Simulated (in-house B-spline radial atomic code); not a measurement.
**Md⁶⁸⁺: RPA and G0W0 on different mean-field starts**

G0W0 and RPA are one-shot methods. How much does the choice of start matter for Md⁶⁸⁺?

Method: RPA, second order, AC-SOSEX and G0W0 (contour deformation) on a scalar-relativistic mean field, all electrons; no spin-orbit coupling, Breit or QED terms, no two-electron picture change. Code: an in-house B-spline radial atomic code, version 1.

## 1. The atom as given

```
element       : mendelevium (Z = 101)
charge        : +68
electrons     : 33
configuration : [Ar] 3d10 4s2 4p3
Hamiltonian   : scalar-relativistic (spin-free one-electron X2C), finite nucleus
starts        : Hartree-Fock, PBE, B3LYP, r2SCAN, LC-ωPBE
```

The outer shells:

Md68+
```
[Ar] core
3d [↑↓][↑↓][↑↓][↑↓][↑↓]
4s [↑↓]
4p [↑ ][↑ ][↑ ]
```

## 2. Hartree-Fock start

Input settings:

```ini
Z = 101
electrons = 33.0
configuration = [Ar] 3d10 4s2 4p3
hamiltonian = x2c
method = hf
lmax = 9
rms_radius = 5.892056891708521
spin_polarised = True
box_radius = 1.67
intervals = 59
```

Launch:

```bash
> python run_gw.py task.json out
```

The settings of every run stand in task.json; they run in order.

Main fields of the result record, rounded:

```text
{
  "status": "converged",
  "energies [hartree]": {
    "mean_field": -31472.8875,
    "exx_total": -31472.8875,
    "exchange": -396.6210473,
    "rpa": -3.1081889,
    "rpa_summed": -3.0672437,
    "direct_second_order": -3.2131128,
    "second_order_exchange": 0.96421283,
    "sosex": 0.94616639
  },
  "rpa_by_multipole [hartree]": [-0.701583, -1.1998, -0.497883, -0.323476, -0.162003, -0.0923354, -0.0464175, -0.0261449, -0.0120698, -0.00443116, -0.000972636, -0.000131057],
  "polarisability [bohr^3: independent particles, RPA]": [0.00696039, 0.00570687],
  "gap [hartree]": 20.38733,
  "levels [hartree]": [
    {"name": "4p up", "occ": 1, "e": -188.9631, "sx": -6.694133, "vxc": -6.694133, "sc": -0.06088926, "z": 0.9965671, "qp": -189.0255, "tail": -0.001461105},
    {"name": "4s down", "occ": 1, "e": -208.0454, "sx": -5.829231, "vxc": -5.829231, "sc": -0.1967626, "z": 0.99706, "qp": -208.2435, "tail": -0.001410163},
    {"name": "3d down", "occ": 1, "e": -330.1372, "sx": -14.03661, "vxc": -14.03661, "sc": 0.1532804, "z": 0.9974845, "qp": -329.9874, "tail": -0.003505405},
    {"name": "4p down", "occ": 0, "e": -184.8564, "sx": -2.563527, "vxc": -2.563527, "sc": -0.1597705, "z": 0.9964101, "qp": -185.0176, "tail": -0.001455457}
  ]
}
```

It took 4.2 s on 1 thread of Arm Neoverse N1, shared host; peak memory 0.16 GiB.

In the record, exx_total is the Hartree-Fock functional on the start's orbitals, rpa_summed the RPA energy up to lmax and rpa the same with the tail beyond it, gap the smallest same-spin excitation energy of the start. For a level, e is the start's value, sx and sc the exchange and correlation self-energies, vxc the start's own term, z the quasi-particle weight, and qp = e + sx − vxc + sc + tail. Deeper levels of weight under 0.85 meet poles of the self-energy and are not shown.

The 4p↑ level moves from -5141.949 to -5143.646 eV (weight 1.00).

The largest part of the RPA energy comes from multipole 1 (39 % of the sum).

## 3. PBE start

Changes to the settings of step 2:

```diff
@@ -4,3 +4,3 @@
 hamiltonian = x2c
-method = hf
+method = pbe,pbe
 lmax = 9
```

Results of the run:

```text
{
  "status": "converged",
  "energies [hartree]": {
    "mean_field": -31479.68348,
    "exx_total": -31472.84412,
    "exchange": -396.599711,
    "rpa": -3.1929925,
    "rpa_summed": -3.1518663,
    "direct_second_order": -3.3103847,
    "second_order_exchange": 0.99368881,
    "sosex": 0.97300813
  },
  "rpa_by_multipole [hartree]": [-0.718647, -1.24344, -0.510229, -0.330825, -0.164521, -0.0934153, -0.0467953, -0.0263039, -0.012131, -0.00445092, -0.000976357, -0.000131422],
  "polarisability [bohr^3: independent particles, RPA]": [0.00803614, 0.00640346],
  "gap [hartree]": 17.06879,
  "levels [hartree]": [
    {"name": "4p up", "occ": 1, "e": -187.3753, "sx": -6.727331, "vxc": -5.141203, "sc": -0.06177885, "z": 0.9957568, "qp": -189.0247, "tail": -0.001473036},
    {"name": "4s down", "occ": 1, "e": -206.9724, "sx": -5.876254, "vxc": -4.803133, "sc": -0.2090389, "z": 0.9965171, "qp": -208.256, "tail": -0.001421961},
    {"name": "3d down", "occ": 1, "e": -326.2379, "sx": -14.03632, "vxc": -10.13704, "sc": 0.1721486, "z": 0.9971363, "qp": -329.9685, "tail": -0.003517962},
    {"name": "4p down", "occ": 0, "e": -186.5322, "sx": -2.610998, "vxc": -4.2977, "sc": -0.1747009, "z": 0.995526, "qp": -185.0217, "tail": -0.001474944}
  ]
}
```

Wall time 4 s (1 thread of Arm Neoverse N1, shared host); peak memory 0.16 GiB.

G0W0 moves 4p↑ down by 44.9 eV, to -5143.624 eV.

## 4. B3LYP start

Changes to the settings of step 3:

```diff
@@ -4,3 +4,3 @@
 hamiltonian = x2c
-method = pbe,pbe
+method = b3lyp
 lmax = 9
```

Results of the run:

```text
{
  "status": "converged",
  "energies [hartree]": {
    "mean_field": -31478.85217,
    "exx_total": -31472.85936,
    "exchange": -396.597802,
    "rpa": -3.1754017,
    "rpa_summed": -3.1343133,
    "direct_second_order": -3.2900317,
    "second_order_exchange": 0.98741125,
    "sosex": 0.96732722
  },
  "rpa_by_multipole [hartree]": [-0.715337, -1.23415, -0.507678, -0.329294, -0.164006, -0.0931926, -0.0467173, -0.026271, -0.0121185, -0.00444684, -0.000975563, -0.000131334],
  "polarisability [bohr^3: independent particles, RPA]": [0.00779143, 0.00624816],
  "gap [hartree]": 17.7278,
  "levels [hartree]": [
    {"name": "4p up", "occ": 1, "e": -187.7118, "sx": -6.721838, "vxc": -5.472454, "sc": -0.06171571, "z": 0.9959414, "qp": -189.0243, "tail": -0.001470894},
    {"name": "4s down", "occ": 1, "e": -207.2329, "sx": -5.868292, "vxc": -5.056033, "sc": -0.2065991, "z": 0.9966322, "qp": -208.2532, "tail": -0.001419866},
    {"name": "3d down", "occ": 1, "e": -327.0406, "sx": -14.03625, "vxc": -10.94079, "sc": 0.1680953, "z": 0.9972273, "qp": -329.9715, "tail": -0.003515253},
    {"name": "4p down", "occ": 0, "e": -186.2431, "sx": -2.602584, "vxc": -3.99757, "sc": -0.1716713, "z": 0.9957232, "qp": -185.0213, "tail": -0.001471317}
  ]
}
```

It took 4.3 s on 1 thread of Arm Neoverse N1, shared host; peak memory 0.16 GiB.

Highest level 4p↑: -5107.898 eV in the start, -5143.615 eV after G0W0, weight 1.00.

## 5. R2SCAN start

Changes to the settings of step 4:

```diff
@@ -4,3 +4,3 @@
 hamiltonian = x2c
-method = b3lyp
+method = r2scan
 lmax = 9
```

Results of the run:

```text
{
  "status": "converged",
  "energies [hartree]": {
    "mean_field": -31478.39503,
    "exx_total": -31472.86517,
    "exchange": -396.6128004,
    "rpa": -3.179087,
    "rpa_summed": -3.1381445,
    "direct_second_order": -3.2949889,
    "second_order_exchange": 0.98892872,
    "sosex": 0.96854786
  },
  "rpa_by_multipole [hartree]": [-0.715334, -1.23826, -0.507993, -0.32934, -0.163801, -0.0930239, -0.0465944, -0.0261886, -0.0120765, -0.00443072, -0.00097205, -0.000130875],
  "polarisability [bohr^3: independent particles, RPA]": [0.00793937, 0.00634064],
  "gap [hartree]": 17.34525,
  "levels [hartree]": [
    {"name": "4p up", "occ": 1, "e": -187.511, "sx": -6.721385, "vxc": -5.267897, "sc": -0.0617412, "z": 0.9958458, "qp": -189.0277, "tail": -0.001461199},
    {"name": "4s down", "occ": 1, "e": -206.8742, "sx": -5.866615, "vxc": -4.693254, "sc": -0.2075031, "z": 0.9965849, "qp": -208.2565, "tail": -0.001410921},
    {"name": "3d down", "occ": 1, "e": -326.6389, "sx": -14.03374, "vxc": -10.53016, "sc": 0.169102, "z": 0.997207, "qp": -329.9769, "tail": -0.003503069},
    {"name": "4p down", "occ": 0, "e": -186.2959, "sx": -2.609237, "vxc": -4.057813, "sc": -0.1720378, "z": 0.9956481, "qp": -185.0208, "tail": -0.001464952}
  ]
}
```

It took 3.5 s on 1 thread of Arm Neoverse N1, shared host; peak memory 0.16 GiB.

Highest level 4p↑: -5102.433 eV in the start, -5143.705 eV after G0W0, weight 1.00.

## 6. LC-ωPBE start

Changes to the settings of step 5:

```diff
@@ -4,3 +4,3 @@
 hamiltonian = x2c
-method = r2scan
+method = lc_wpbe
 lmax = 9
```

Results of the run:

```text
{
  "status": "converged",
  "energies [hartree]": {
    "mean_field": -31479.76742,
    "exx_total": -31472.84493,
    "exchange": -396.6015471,
    "rpa": -3.1854894,
    "rpa_summed": -3.1443703,
    "direct_second_order": -3.30129,
    "second_order_exchange": 0.99063981,
    "sosex": 0.97033505
  },
  "rpa_by_multipole [hartree]": [-0.717818, -1.23859, -0.509242, -0.330223, -0.164369, -0.093362, -0.0467785, -0.0262972, -0.0121284, -0.00445013, -0.000976207, -0.000131413],
  "polarisability [bohr^3: independent particles, RPA]": [0.00785388, 0.00628713],
  "gap [hartree]": 17.52546,
  "levels [hartree]": [
    {"name": "4p up", "occ": 1, "e": -187.5814, "sx": -6.725662, "vxc": -5.344751, "sc": -0.06146935, "z": 0.9958796, "qp": -189.0252, "tail": -0.001472369},
    {"name": "4s down", "occ": 1, "e": -207.2346, "sx": -5.87613, "vxc": -5.063868, "sc": -0.2074968, "z": 0.9965953, "qp": -208.2558, "tail": -0.001421683},
    {"name": "3d down", "occ": 1, "e": -326.4378, "sx": -14.03515, "vxc": -10.33294, "sc": 0.170724, "z": 0.9971713, "qp": -329.9728, "tail": -0.003517474},
    {"name": "4p down", "occ": 0, "e": -186.3394, "sx": -2.611248, "vxc": -4.104051, "sc": -0.1731351, "z": 0.995656, "qp": -185.0213, "tail": -0.001474771}
  ]
}
```

It took 4.4 s on 1 thread of Arm Neoverse N1, shared host; peak memory 0.16 GiB.

G0W0 moves 4p↑ down by 39.3 eV, to -5143.638 eV.

## 7. The members side by side

```
       start  level  mean field (eV)  G0W0 (eV)  weight  RPA (hartree)  RPA+SOSEX (hartree)  α RPA (bohr³)   time  miss (eV)
Hartree-Fock    4p↑        -5141.949  -5143.646   0.997       -3.10819             -2.16202       0.005707  4.2 s       +174
         PBE    4p↑        -5098.742  -5143.624   0.996       -3.19299             -2.21998       0.006403    4 s       +174
       B3LYP    4p↑        -5107.898  -5143.615   0.996       -3.17540             -2.20807       0.006248  4.3 s       +174
      r2SCAN    4p↑        -5102.433  -5143.705   0.996       -3.17909             -2.21054       0.006341  3.5 s       +174
     LC-ωPBE    4p↑        -5104.349  -5143.638   0.996       -3.18549             -2.21515       0.006287  4.4 s       +174
```

The miss is the G0W0 removal energy (the level with its sign changed) less the tabulated theoretical ionisation energy, 4970.0 ± 50 eV. Times are single runs on a shared host.

## 8. Results

| quantity | value |
| --- | --- |
| highest level, mean field (range over the runs) | -5141.949 to -5098.742 eV |
| highest level, G0W0 (range over the runs) | -5143.705 to -5143.615 eV |
| RPA correlation energy | -3.193 to -3.108 hartree |
| RPA+SOSEX | -2.2200 to -2.1620 hartree |
| tabulated theoretical ionisation energy (4p shell) | 4970.0 ± 50 eV (NIST Atomic Spectra Database, ionization energies) |
| G0W0 removal energy less that value | +174 eV |

In words: Across the starts the mean-field level varies by 43.2 eV and the G0W0 level by 0.090 eV (0.21 % as much). RPA gives the most correlation on PBE and the least on Hartree-Fock (2.7 % apart); over the runs it loosely follows the gap of the start, as smaller excitation energies give more correlation. The tabulated theoretical ionisation energy is 4970.0 ± 50 eV. G0W0 is off by about +174 eV (+3.5 %) in every run shown, whatever the start. Spin-orbit coupling is left out: in so heavy and highly charged an ion the half-filled shell is really jj-coupled, so the high-spin state computed here is a model and the comparison is rough. Read as a removal energy, the bare PBE level is off by +129 eV (+2.6 %), nearer than G0W0, but by cancellation: self-interaction lowers its value while this Hamiltonian leaves the G0W0 value too high. Spin-orbit coupling, which splits the 4p shell strongly in so heavy an element, is left out.
